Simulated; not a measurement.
**SiC: Cu on a Si site**

Aim: put Cu on a Si site into a supercell of SiC, relax it, and see where its spin, its levels and any extra charge sit.

Method: DFT PBE, scalar-relativistic, plane waves, PAW.

**1. The system as given**

The structure is hexagonal, space group P6_3mc (No. 186). The conventional cell has a = 3.076 Å, b = 3.076 Å, c = 5.048 Å, α = 90.00°, β = 90.00°, γ = 120.00°. Si (site symmetry 3m) has 4 C at 1.87 to 1.94 Å as nearest neighbours. Around C (site symmetry 3m) lie 4 Si at 1.87 to 1.94 Å.

As a file:

```cif
data_structure
_symmetry_space_group_name_H-M 'P6_3mc'
_symmetry_Int_Tables_number 186
_cell_length_a 3.0760
_cell_length_b 3.0760
_cell_length_c 5.0480
_cell_angle_alpha 90.000
_cell_angle_beta 90.000
_cell_angle_gamma 120.000
_cell_volume 41.36
loop_
_atom_site_label
_atom_site_type_symbol
_atom_site_symmetry_multiplicity
_atom_site_Wyckoff_symbol
_atom_site_fract_x
_atom_site_fract_y
_atom_site_fract_z
_atom_site_occupancy
Si1 Si 2 b 0.33333 0.66667 0.00000 1
C1 C 2 b 0.33333 0.66667 0.61500 1
```

The runs take a perfect supercell of 48 atoms; the defect goes to fractional position (0.833, 0.167, 0.000).

**2. The perfect supercell**

input.yaml

```yaml
crystal:
  lattice:
    - [-4.614, 2.663894, 5.048]
    - [4.614, -2.663894, 5.048]
    - [4.614, 7.991682, -5.048]
  atoms:
    - { symbol: Si, position: [0.833333, 0.166667, 0.0] }
    - { symbol: Si, position: [0.333333, 0.666667, 0.0] }
    - { symbol: Si, position: [0.166666, 0.0, 0.166667] }
    - { symbol: Si, position: [0.666666, 0.5, 0.166667] }
    - { symbol: Si, position: [0.5, 0.833334, 0.333333] }
    - { symbol: Si, position: [0.0, 0.333334, 0.333333] }
    - { symbol: Si, position: [0.833333, 0.666667, 0.5] }
    - { symbol: Si, position: [0.333333, 0.166667, 0.5] }
    - { symbol: Si, position: [0.166666, 0.5, 0.666667] }
    - { symbol: Si, position: [0.666666, 0.0, 0.666667] }
    - { symbol: Si, position: [0.5, 0.333334, 0.833333] }
    - { symbol: Si, position: [0.0, 0.833334, 0.833333] }
    - { symbol: Si, position: [0.416667, 0.083333, 0.0] }
    - { symbol: Si, position: [0.916667, 0.583333, 0.0] }
    - { symbol: Si, position: [0.75, 0.916666, 0.166667] }
    - { symbol: Si, position: [0.25, 0.416666, 0.166667] }
    - { symbol: Si, position: [0.083334, 0.75, 0.333333] }
    - { symbol: Si, position: [0.583334, 0.25, 0.333333] }
    - { symbol: Si, position: [0.416667, 0.583333, 0.5] }
    - { symbol: Si, position: [0.916667, 0.083333, 0.5] }
    - { symbol: Si, position: [0.75, 0.416666, 0.666667] }
    - { symbol: Si, position: [0.25, 0.916666, 0.666667] }
    - { symbol: Si, position: [0.083334, 0.25, 0.833333] }
    - { symbol: Si, position: [0.583334, 0.75, 0.833333] }
    - { symbol: C, position: [0.025833, 0.359167, 0.0] }
    - { symbol: C, position: [0.525833, 0.859167, 0.0] }
    - { symbol: C, position: [0.359166, 0.1925, 0.166667] }
    - { symbol: C, position: [0.859166, 0.6925, 0.166667] }
    - { symbol: C, position: [0.6925, 0.025834, 0.333333] }
    - { symbol: C, position: [0.1925, 0.525834, 0.333333] }
    - { symbol: C, position: [0.025833, 0.859167, 0.5] }
    - { symbol: C, position: [0.525833, 0.359167, 0.5] }
    - { symbol: C, position: [0.359166, 0.6925, 0.666667] }
    - { symbol: C, position: [0.859166, 0.1925, 0.666667] }
    - { symbol: C, position: [0.6925, 0.525834, 0.833333] }
    - { symbol: C, position: [0.1925, 0.025834, 0.833333] }
    - { symbol: C, position: [0.609167, 0.275833, 0.0] }
    - { symbol: C, position: [0.109167, 0.775833, 0.0] }
    - { symbol: C, position: [0.9425, 0.109166, 0.166667] }
    - { symbol: C, position: [0.4425, 0.609166, 0.166667] }
    - { symbol: C, position: [0.275834, 0.9425, 0.333333] }
    - { symbol: C, position: [0.775834, 0.4425, 0.333333] }
    - { symbol: C, position: [0.609167, 0.775833, 0.5] }
    - { symbol: C, position: [0.109167, 0.275833, 0.5] }
    - { symbol: C, position: [0.9425, 0.609166, 0.666667] }
    - { symbol: C, position: [0.4425, 0.109166, 0.666667] }
    - { symbol: C, position: [0.275834, 0.4425, 0.833333] }
    - { symbol: C, position: [0.775834, 0.9425, 0.833333] }
basis:
  ecutwfc: 420
  fft_grid_basis: typed
kpoints:
  mp_grid: { grid: [2, 2, 2] }
hamiltonian:
  xc: pbe
  pseudopotentials: { kind: paw }
scf:
  occupations: { method: gaussian, width: 0.05 }
output:
  forces: true
  stress: false
  eigenvalues: true
  bader: false
  write_density: true
  volumetric_format: npy
```

Run with:

```
dft run input.yaml --threads 4 --pin off --max-ram 10240MiB --backend cpu --events-out ev --progress --plain --runs-dir out
```

The program printed, shortened:

```text
Warning: the atoms were moved onto the symmetric positions of the space group found under crystal.symmetry.tolerance 1.0e-5 (fractional; no operation is sought that the atoms, as they stand in a round, miss by more than twice it, and no atom is moved by as much as it), and the run uses [...]
Warning: RAYON_NUM_THREADS=4 ignored (pool sized by the plan → 4); use --threads N
[...]
Pseudopotentials: kind: paw
Pseudopotential: Si, paw, valence charge 4, recommended cutoff 420 eV (normal), Si.paw
Pseudopotential: C, paw, valence charge 4, recommended cutoff 420 eV (normal), C.paw
Functional definition: PBE
[...]
Crystal: 48 atoms, lattice volume = 496.368 Å³
Basis set: ecut = 420 eV, 9659 PW (Γ), exchange–correlation on 100×100×144 points (8 copies of the dense FFT grid, shifted against one another)
[...]
SCF iter   1: F=—  HF=-21291.196443 eV  |F-HF|=—  |Δ(HF+E_count)|=         —  Δρ=2.39e-3  dr2=3.03e-2  ethr=1.77e-3  ⟨swp⟩=6.0  Hψ=3298  notcnv=0  defer=62
[...]
SCF iter   6: F=-21291.195313 eV  HF=-21291.195313 eV  |F-HF|=4.02e-9  |Δ(HF+E_count)|=   5.57e-7  Δρ=9.90e-7  dr2=3.77e-9  ethr=5.21e-11  ⟨swp⟩=8.4  Hψ=2392  notcnv=0
[...]
SCF converged after 6 iterations
Free energy (F): -21291.195313 eV
[...]
E sigma→0 (E₀):  -21291.195313 eV
Fermi energy:    10.945983 eV
[...]
--- Forces (eV/Å), atoms counted from 1 ---
  atom   1  Si     0.00062707    -0.00036204     0.75303379
  atom   2  Si     0.00062707    -0.00036204     0.75303379
  atom   3  Si     0.00062707    -0.00036204     0.75303379
  atom   4  Si     0.00062707    -0.00036204     0.75303379
  atom   5  Si     0.00062707    -0.00036204     0.75303379
  atom   6  Si     0.00062707    -0.00036204     0.75303379
  atom   7  Si     0.00062707    -0.00036204     0.75303379
  atom   8  Si     0.00062707    -0.00036204     0.75303379
[...]
--- Band table (eV; the first three rows and the last of 5) ---
[...]
```

It took 3.9 s on 4 threads of AMD EPYC 7R43 (Zen 3), shared host; peak memory 1.9 GiB.

**3. Relaxing the defect cell**


input.yaml

```yaml
crystal:
  lattice:
    - [-4.614, 2.663894, 5.048]
    - [4.614, -2.663894, 5.048]
    - [4.614, 7.991682, -5.048]
  atoms:
    - { symbol: Cu, position: [0.8303858424, 0.1703826977, 0.0027457859], spin: 0.5 }
    - { symbol: Si, position: [0.333333, 0.666667, 0.0] }
    - { symbol: Si, position: [0.1647428526, -0.0058010086, 0.1628436816] }
    - { symbol: Si, position: [0.6598738345, 0.499082926, 0.1632003335] }
    - { symbol: Si, position: [0.5, 0.833334, 0.333333] }
    - { symbol: Si, position: [0.0080564862, 0.3326355734, 0.3283026208] }
    - { symbol: Si, position: [0.833333, 0.666667, 0.5] }
    - { symbol: Si, position: [0.333333, 0.166667, 0.5] }
    - { symbol: Si, position: [0.166666, 0.5, 0.666667] }
    - { symbol: Si, position: [0.6589202154, 0.0032439837, 0.6678530055] }
    - { symbol: Si, position: [0.4996183377, 0.3270866291, 0.8325260667] }
    - { symbol: Si, position: [0.001438436, 0.834353529, 0.8384883109] }
    - { symbol: Si, position: [0.4304475382, 0.0908325493, 0.0087568796] }
    - { symbol: Si, position: [0.9240642067, 0.581739523, -0.0048881492] }
    - { symbol: Si, position: [0.7535024618, 0.9171653874, 0.1643403127] }
    - { symbol: Si, position: [0.2483369984, 0.4133269913, 0.1636358229] }
    - { symbol: Si, position: [0.083334, 0.75, 0.333333] }
    - { symbol: Si, position: [0.583334, 0.25, 0.333333] }
    - { symbol: Si, position: [0.416667, 0.583333, 0.5] }
    - { symbol: Si, position: [0.916667, 0.083333, 0.5] }
    - { symbol: Si, position: [0.75, 0.416666, 0.666667] }
    - { symbol: Si, position: [0.25, 0.916666, 0.666667] }
    - { symbol: Si, position: [0.0802514151, 0.2491548572, 0.8323438061] }
    - { symbol: Si, position: [0.5761682928, 0.7460718614, 0.8284990877] }
    - { symbol: C, position: [0.0136077003, 0.3497324882, -0.0029259725], spin: 0.5 }
    - { symbol: C, position: [0.5308055369, 0.8660387836, 0.0055089947] }
    - { symbol: C, position: [0.359166, 0.1925, 0.166667] }
    - { symbol: C, position: [0.859166, 0.6925, 0.166667] }
    - { symbol: C, position: [0.6925, 0.025834, 0.333333] }
    - { symbol: C, position: [0.1925, 0.525834, 0.333333] }
    - { symbol: C, position: [0.025833, 0.859167, 0.5] }
    - { symbol: C, position: [0.525833, 0.359167, 0.5] }
    - { symbol: C, position: [0.359166, 0.6925, 0.666667] }
    - { symbol: C, position: [0.859166, 0.1925, 0.666667] }
    - { symbol: C, position: [0.6925, 0.525834, 0.833333] }
    - { symbol: C, position: [0.1925, 0.025834, 0.833333] }
    - { symbol: C, position: [0.6097389296, 0.2778473016, -0.0039478208], spin: 0.5 }
    - { symbol: C, position: [0.109167, 0.775833, 0.0] }
    - { symbol: C, position: [0.9351205177, 0.1067734092, 0.1652252799], spin: 0.5 }
    - { symbol: C, position: [0.4425, 0.609166, 0.166667] }
    - { symbol: C, position: [0.275834, 0.9425, 0.333333] }
    - { symbol: C, position: [0.775834, 0.4425, 0.333333] }
    - { symbol: C, position: [0.609167, 0.775833, 0.5] }
    - { symbol: C, position: [0.109167, 0.275833, 0.5] }
    - { symbol: C, position: [0.9425, 0.609166, 0.666667] }
    - { symbol: C, position: [0.4425, 0.109166, 0.666667] }
    - { symbol: C, position: [0.275834, 0.4425, 0.833333] }
    - { symbol: C, position: [0.7686404927, 0.9481186128, 0.8269930822], spin: 0.5 }
magnetization:
  spin_polarized: true
basis:
  ecutwfc: 420
  fft_grid_basis: typed
kpoints:
  mp_grid: { grid: [2, 2, 2] }
hamiltonian:
  xc: pbe
  pseudopotentials: { kind: paw }
scf:
  occupations: { method: gaussian, width: 0.05 }
output:
  forces: true
  stress: false
  eigenvalues: false
  bader: false
  write_density: false
  volumetric_format: npy
  populations: true
relax:
  adjacent_minimum: "off"
  max_steps: 25
  f_tol: 0.05
```

Run with:

```
dft run input.yaml --threads 4 --pin off --max-ram 10240MiB --backend cpu --events-out ev --progress --plain --runs-dir out
```

The program printed:

```text
settings of this run that can trade accuracy for cost: output.eigenvalues: false. Do not mix this run's numbers with those of runs without the same settings; the input reference describes each key
Warning: RAYON_NUM_THREADS=4 ignored (pool sized by the plan → 4); use --threads N
Engine: dft, x86_64-unknown-linux-gnu
[... 1 set-up line as earlier in the session ...]
Pseudopotential: Cu, paw, valence charge 19, recommended cutoff 420 eV (normal), Cu.paw
[... 3 set-up lines as earlier in the session ...]
  parameter kappa = 0.804
  parameter beta = 0.06672455060314922
  exchange = pbe_x(kappa = kappa, mu = beta*pi^2/3)
  correlation = pbe_c(beta = beta)
Crystal: 48 atoms, lattice volume = 496.368 Å³
Basis set: ecut = 420 eV, 9659 PW (Γ), exchange–correlation on 100×100×144 points (8 copies of the dense FFT grid, shifted against one another)
Bands: 153, of which v1, the nominal top of the filled ones, is band 104 counted from 1 (103 counted from 0)
Symmetry: 1 space group operations
Space group: P1 (ITA 1), of the structure as read, at distance tolerance 7.9e-5 Å
Magnetic group: BNS 1.1 (UNI 1), of the structure as read, at distance tolerance 7.9e-5 Å
k-points: 8
Non-local potential: Cu, projectors of the file, l = 0: 3, l = 1: 2, l = 2: 3, l = 3: 1
Non-local potential: Si, projectors of the file, l = 0: 2, l = 1: 2, l = 2: 2
Non-local potential: C, projectors of the file, l = 0: 2, l = 1: 2, l = 2: 1
PAW form: soft (Blöchl's): semilocal exchange-correlation on the pseudo side does not see the compensation charge
PAW one-centre angular grid: Cu, 590 points (default); XC on 64 Gauss nodes
PAW one-centre angular grid: Si, 110 points (default); XC on 64 Gauss nodes
PAW one-centre angular grid: C, 110 points (default); XC on 64 Gauss nodes
Initial density: superposition of atomic densities (chi_scale 0.1, normalization cell)
Starting moments: Σ|m| = 2.5 μB on 5 of 48 sites
Initial wavefunctions: pseudopotential atomic-orbital guess
Functional: x = pbe(κ = 0.804, μ = 0.2195149727645171), c = pbe(β = 0.06672455060314922)
SCF iter   1: F=—  HF=-27324.704278 eV  |F-HF|=—  |Δ(HF+E_count)|=         —  Δρ=1.29e-1 (↑9.73e-2 ↓1.29e-1)  dr2=2.56e2  dr2_m=1.99e0  M=2.118 μB ∫|m|=2.169 μB  β_m=0.30  ethr=3.10e-3  ⟨swp⟩=6.0  Hψ=10793  notcnv=0  defer=174
preconditioner: auto → Kerker (q_TF=auto, 2.358 Å⁻¹)  [metal: Δε(μ)=0.009 eV  Ē_g=12.500 eV  σ=0.050 eV  W_gap=0.10  n_scr=102 (ndim 8)  ℏωp=23.5 eV  f_vac=0.000  D(μ)=14.59/eV (n_scr^D=102)]
spin=Collinear: Kerker preconditioning applied to the charge; magnetization (m = ρ↑ − ρ↓) channel mixes plain (no charge-response kernel on spin).
SCF iter   2: F=—  HF=-27295.076408 eV  |F-HF|=—  |Δ(HF+E_count)|=    2.96e1  Δρ=6.93e-2 (↑5.45e-2 ↓6.93e-2)  dr2=6.72e1  dr2_m=7.53e-1  M=2.192 μB ∫|m|=2.209 μB  β_m=0.30  ethr=3.10e-3  ⟨swp⟩=4.0  Hψ=7147  notcnv=0  defer=672
preconditioner: auto → Resta (q_TF=auto, 2.358 Å⁻¹)  ε∞=4.6  [insulator: Δε(μ)=0.050 eV  Ē_g=12.411 eV  σ=0.050 eV  W_gap=0.52  n_scr=102 (ndim 8)  ℏωp=23.5 eV  f_vac=0.000  D(μ)=9.52/eV (n_scr^D=52)  ε∞_Penn≈4.6]
spin=Collinear: Resta preconditioning applied to the charge; magnetization (m = ρ↑ − ρ↓) channel mixes plain (no charge-response kernel on spin).
SCF iter   3: F=—  HF=-27279.868174 eV  |F-HF|=—  |Δ(HF+E_count)|=    1.52e1  Δρ=5.17e-2 (↑3.00e-2 ↓5.17e-2)  dr2=3.18e1  dr2_m=1.41e0  M=2.956 μB ∫|m|=2.966 μB  β_m=0.30  ethr=3.10e-3  ⟨swp⟩=3.7  Hψ=5286  notcnv=0  defer=675
SCF iter   4: F=—  HF=-27273.755480 eV  |F-HF|=—  |Δ(HF+E_count)|=    6.11e0  Δρ=1.41e-2 (↑1.24e-2 ↓1.41e-2)  dr2=1.83e0  dr2_m=7.64e-2  M=2.526 μB ∫|m|=2.537 μB  β_m=0.30  ethr=3.10e-3  ⟨swp⟩=2.4  Hψ=4464  notcnv=0  defer=665
SCF iter   5: F=—  HF=-27273.779760 eV  |F-HF|=—  |Δ(HF+E_count)|=   2.43e-2  Δρ=1.03e-2 (↑3.43e-3 ↓1.03e-2)  dr2=5.76e-1  dr2_m=1.16e-1  M=2.459 μB ∫|m|=2.473 μB  β_m=0.30  ethr=8.84e-4  ⟨swp⟩=2.1  Hψ=3327  notcnv=0  defer=665
[... 113 lines left out ...]
    - { symbol: Si, position: [0.4186562437021152, 0.5857200401453069, 0.499801758634095] }
    - { symbol: Si, position: [0.9184460402616275, 0.08551913462371113, 0.49932746568616615] }
    - { symbol: Si, position: [0.7519004286815472, 0.41902046416904104, 0.6662543776825985] }
    - { symbol: Si, position: [0.2516853051661712, 0.918661126411414, 0.6658545736736867] }
    - { symbol: Si, position: [0.08522422671903207, 0.2512073753601242, 0.8317636404383226] }
    - { symbol: Si, position: [0.5842903962854681, 0.7511590274132129, 0.8323498602005432] }
    - { symbol: C, position: [0.034431101674336995, 0.36780874801404767, -0.0004424542798825565] }
    - { symbol: C, position: [0.5229085605149797, 0.8565768077383444, -0.00042016749788058305] }
    - { symbol: C, position: [0.3567142566773276, 0.18997872529177878, 0.16709025457338225] }
    - { symbol: C, position: [0.8564629491489808, 0.6896047204398621, 0.16640408154466788] }
    - { symbol: C, position: [0.6891094870114283, 0.02367172279130078, 0.33342047378211565] }
    - { symbol: C, position: [0.1900367940680894, 0.5239076830524572, 0.33341016723786304] }
    - { symbol: C, position: [0.022842322292122602, 0.8568104149909518, 0.49937495374378005] }
    - { symbol: C, position: [0.5230282076817329, 0.356979695678582, 0.499746192166452] }
    - { symbol: C, position: [0.35527112137799044, 0.6897943300256175, 0.6657432790604079] }
    - { symbol: C, position: [0.8562119106470097, 0.1901019003766503, 0.665703654008584] }
    - { symbol: C, position: [0.6896143080308775, 0.5227976512450656, 0.8327598481331675] }
    - { symbol: C, position: [0.18920831790680132, 0.022451759359257306, 0.832043785116648] }
    - { symbol: C, position: [0.5926322688839849, 0.27933352663962485, -0.0004310444381987327] }
    - { symbol: C, position: [0.10703450341144605, 0.7743417989627424, -0.0004072719592593532] }
    - { symbol: C, position: [0.9458199093696322, 0.10303598731430924, 0.17632975872205717] }
    - { symbol: C, position: [0.4409847977388064, 0.6082652122257314, 0.1674183958902769] }
    - { symbol: C, position: [0.27386184688639065, 0.9395550941083499, 0.3335078450503427] }
    - { symbol: C, position: [0.7733044233164648, 0.44037736042940634, 0.3335738252973348] }
    - { symbol: C, position: [0.6061338207557387, 0.772834067716989, 0.4989586808987012] }
    - { symbol: C, position: [0.10674627702150341, 0.27346372580099976, 0.5001844350473933] }
    - { symbol: C, position: [0.9399353595113541, 0.6056692753071846, 0.6656706014033392] }
    - { symbol: C, position: [0.43928937921245037, 0.1063491406289995, 0.6655725510520728] }
    - { symbol: C, position: [0.27314639491245274, 0.44041600874995296, 0.8317356379402571] }
    - { symbol: C, position: [0.7690531044655593, 0.9263324180799579, 0.8228068676034672] }
--- Löwdin populations: 48 sites ---
  site symbol       q [e]    m [muB]
     0     Cu     17.9652     0.4718
     1     Si      2.9225    -0.0012
     2     Si      2.9327    -0.0028
     3     Si      2.9327    -0.0028
     4     Si      2.9237     0.0105
     5     Si      2.9328    -0.0041
     6     Si      2.9227    -0.0003
     7     Si      2.9228    -0.0003
     8     Si      2.9237     0.0105
     9     Si      2.9328    -0.0041
    10     Si      2.9327    -0.0028
    11     Si      2.9328    -0.0028
    12     Si      2.9294    -0.0040
    13     Si      2.9290    -0.0031
    14     Si      2.9305    -0.0047
    15     Si      2.9305    -0.0035
    16     Si      2.9212    -0.0007
    17     Si      2.9214    -0.0011
    18     Si      2.9224    -0.0016
    19     Si      2.9222    -0.0016
    20     Si      2.9213    -0.0007
    21     Si      2.9214    -0.0011
    22     Si      2.9306    -0.0035
    23     Si      2.9304    -0.0047
    24      C      4.9736     0.4295
    25      C      4.9844     0.0537
    26      C      4.9936     0.0266
    27      C      4.9940     0.0257
    28      C      4.9945     0.0218
    29      C      4.9949     0.0092
    30      C      4.9956     0.0039
    31      C      4.9955     0.0039
    32      C      4.9945     0.0218
    33      C      4.9948     0.0092
    34      C      4.9939     0.0257
    35      C      4.9934     0.0266
    36      C      4.9779     0.4357
    37      C      4.9895     0.0515
    38      C      4.9790     0.4309
    39      C      4.9820     0.0856
    40      C      4.9882     0.0538
    41      C      4.9959     0.0163
    42      C      4.9879     0.0519
    43      C      4.9879     0.0519
    44      C      4.9881     0.0538
    45      C      4.9958     0.0163
    46      C      4.9820     0.0856
    47      C      4.9790     0.4310
  spilling = 0.009549 (of n_electrons = 207.000000)
settings of this run that can trade accuracy for cost: output.eigenvalues: false. Do not mix this run's numbers with those of runs without the same settings; the input reference describes each key
```

Wall time 76 s (4 threads of AMD EPYC 7R43 (Zen 3), shared host); peak memory 2.5 GiB.

| step | energy from step 1 (eV) | largest force component (eV/Å) |
| --- | --- | --- |
| 1 | 0.000 | 3.039 |
| 2 | -1.284 | 1.566 |
| 3 | -1.893 | 0.213 |
| 4 | -1.900 | 0.010 |
| 5 | -1.900 | 0.010 |

[end of part 1 of 4]
